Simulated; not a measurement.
# AlGaHO (doublet): trial inputs and their diagnosis

2 inputs are run for AlGaHO (doublet) as typed; the log has to tell whether the result can be used and what must change.

Program: an electronic-structure code, Gaussian basis. Level of theory: the settings change from run to run. These are calculated values, not measurements.

23 further runs of the same task are left out: 3 for a known fault of the program, 8 that didn't finish, 12 set aside as unsound or not needed.

### 1 What is computed

The geometry is a PBE0/def2-TZVP stationary point (not a proven minimum). No spin-orbit coupling is included. The filled d shell of Ga may be among the frozen orbitals whatever the setting's name suggests; the logs give the count.

4 atoms, charge 0, spin multiplicity 2.

Atoms are counted from 1 here; the program's logs count them from 0.

Bond lengths: Al1–Ga2 2.683 Å, Ga2–O3 1.754 Å, O3–H4 0.952 Å. Angles: Al1–Ga2–O3 180.0°, Ga2–O3–H4 180.0°.

### 2 Try 1

The input, in.yaml:

```yaml
crystal:
  periodic: [false, false, false]
  atoms:
    - {symbol: Al, position_ang: [0.000000, 0.000000, -3.127100]}
    - {symbol: Ga, position_ang: [0.000000, 0.000000, -0.444100]}
    - {symbol: O, position_ang: [0.000000, 0.000000, 1.309800]}
    - {symbol: H, position_ang: [0.000000, 0.000000, 2.261400]}
basis:
  gaussian: {orbitals: 6-31G}
magnetization: {spin_polarized: false, initial_magnetization: 1}
correlation: {active_space: {window: {electrons: 3, orbitals: 3}, states: [{multiplicity: 2, irrep: E1u, weights: [1]}]}}
```

Run with:

```console
$ dft run in.yaml --threads 1 --pin off --events-out ev --progress --plain --max-ram 2393MiB
```

The log of the run:

```text
Functional definition: HF
  name "HF"
  cite "Fock, Z. Phys. 61, 126 (1930) doi:10.1007/BF01340294"
  parent pbe
  exchange = exact_x
  correlation = 0
888 factors; integrals over basis functions are off by at most 1.3e-7 eV
mean field evaluation 1: about -60956.3444 eV, gradient 3.9e1 eV
mean field evaluation 2: about -60956.3833 eV, gradient 3.9e1 eV
mean field evaluation 4: about -60959.8390 eV, gradient 2.2e0 eV
mean field evaluation 8: about -60959.8697 eV, gradient 2.3e-1 eV
mean field evaluation 16: about -60959.8709 eV, gradient 4.3e-1 eV
mean field evaluation 32: about -60957.6557 eV, gradient 4.3e0 eV
mean field -60959.86988124 eV, -2240.2338980516 hartree, gradient 1.0e-5 eV, S^2 0.750000; 4 other end points of the search recorded, 0 dependent functions left out
reference -60959.86988124 eV, -2240.2338980516 hartree; 27, 26 occupied and 26, 27 virtual orbitals, 888 factors
Error: the irrep E1u is not accepted for these orbitals, which take A1, B1, B2, A2, or 1 to 4
```

Wall time 1.5 s (1 thread of Arm Neoverse V2, shared host).

What is wrong: The run stopped with an error. The symmetry label isn't in the molecule's group. Cure: name an irrep that the log lists.

### 3 Try 2

The input, in.yaml:

```yaml
crystal:
  periodic: [false, false, false]
  atoms:
    - {symbol: Al, position_ang: [0.000000, 0.000000, -1.654861]}
    - {symbol: Ga, position_ang: [0.000000, 0.000000, -0.235018]}
    - {symbol: O, position_ang: [0.000000, 0.000000, 0.693146]}
    - {symbol: H, position_ang: [0.000000, 0.000000, 1.196733]}
basis:
  gaussian: {orbitals: "6-31G*"}
magnetization: {spin_polarized: false, initial_magnetization: 1}
correlation: {method: mp2, electrons: outside_noble_gas}
```

Same command.

The log of the run, shortened:

```text
Functional definition: HF
  name "HF"
  cite "Fock, Z. Phys. 61, 126 (1930) doi:10.1007/BF01340294"
  parent pbe
[...]
647 factors; integrals over basis functions are off by at most 5.1e-4 eV
[...]
mean field -60861.10619446 eV, -2236.6043995071 hartree, gradient 3.0e-6 eV, S^2 0.750000; 10 other end points of the search recorded, 0 dependent functions left out
[...]
unrestricted determinant -60861.53634465 eV, -2236.6202072347 hartree, S^2 1.6788
20 core orbitals not correlated, not the lowest: weight in the atoms' cores, before any rotation towards them, 0.629 or more for the frozen orbitals, at most 0.248 for the correlated occupied ones
reference -60861.10619446 eV, -2236.6043995071 hartree; 7, 6 occupied and 44, 45 virtual orbitals, 647 factors
second order -6.22544641 eV of doubles, -0.04718251 eV of singles
Total energy: -60867.37882339 eV, -2236.8349143684 hartree
```

Wall time 6.5 s (1 thread of Arm Neoverse V2, shared host).

Diagnosis: The run converged, which proves nothing about the input. The coordinates are scaled by the bohr-ångström factor. The shortest distance is 0.50 Å, against 0.95 Å in the geometry of step 1. Its energy belongs to another geometry. Cure: restore the coordinates in ångström.

### 4 How the runs ended

| try | level | ended | cause | time |
| --- | --- | --- | --- | --- |
| 1 | CASSCF(3,3)/6-31G | stopped by an error | the symmetry label isn't in the molecule's group | 1.5 s |
| 2 | MP2 on ROHF/6-31G* | converged | the coordinates are scaled by the bohr-ångström factor | 6.5 s |

1 stopped by an error, 1 converged. The input that converges on a wrong geometry or spin is the dangerous one: no error points at it, so geometry and ⟨S²⟩ have to be checked.
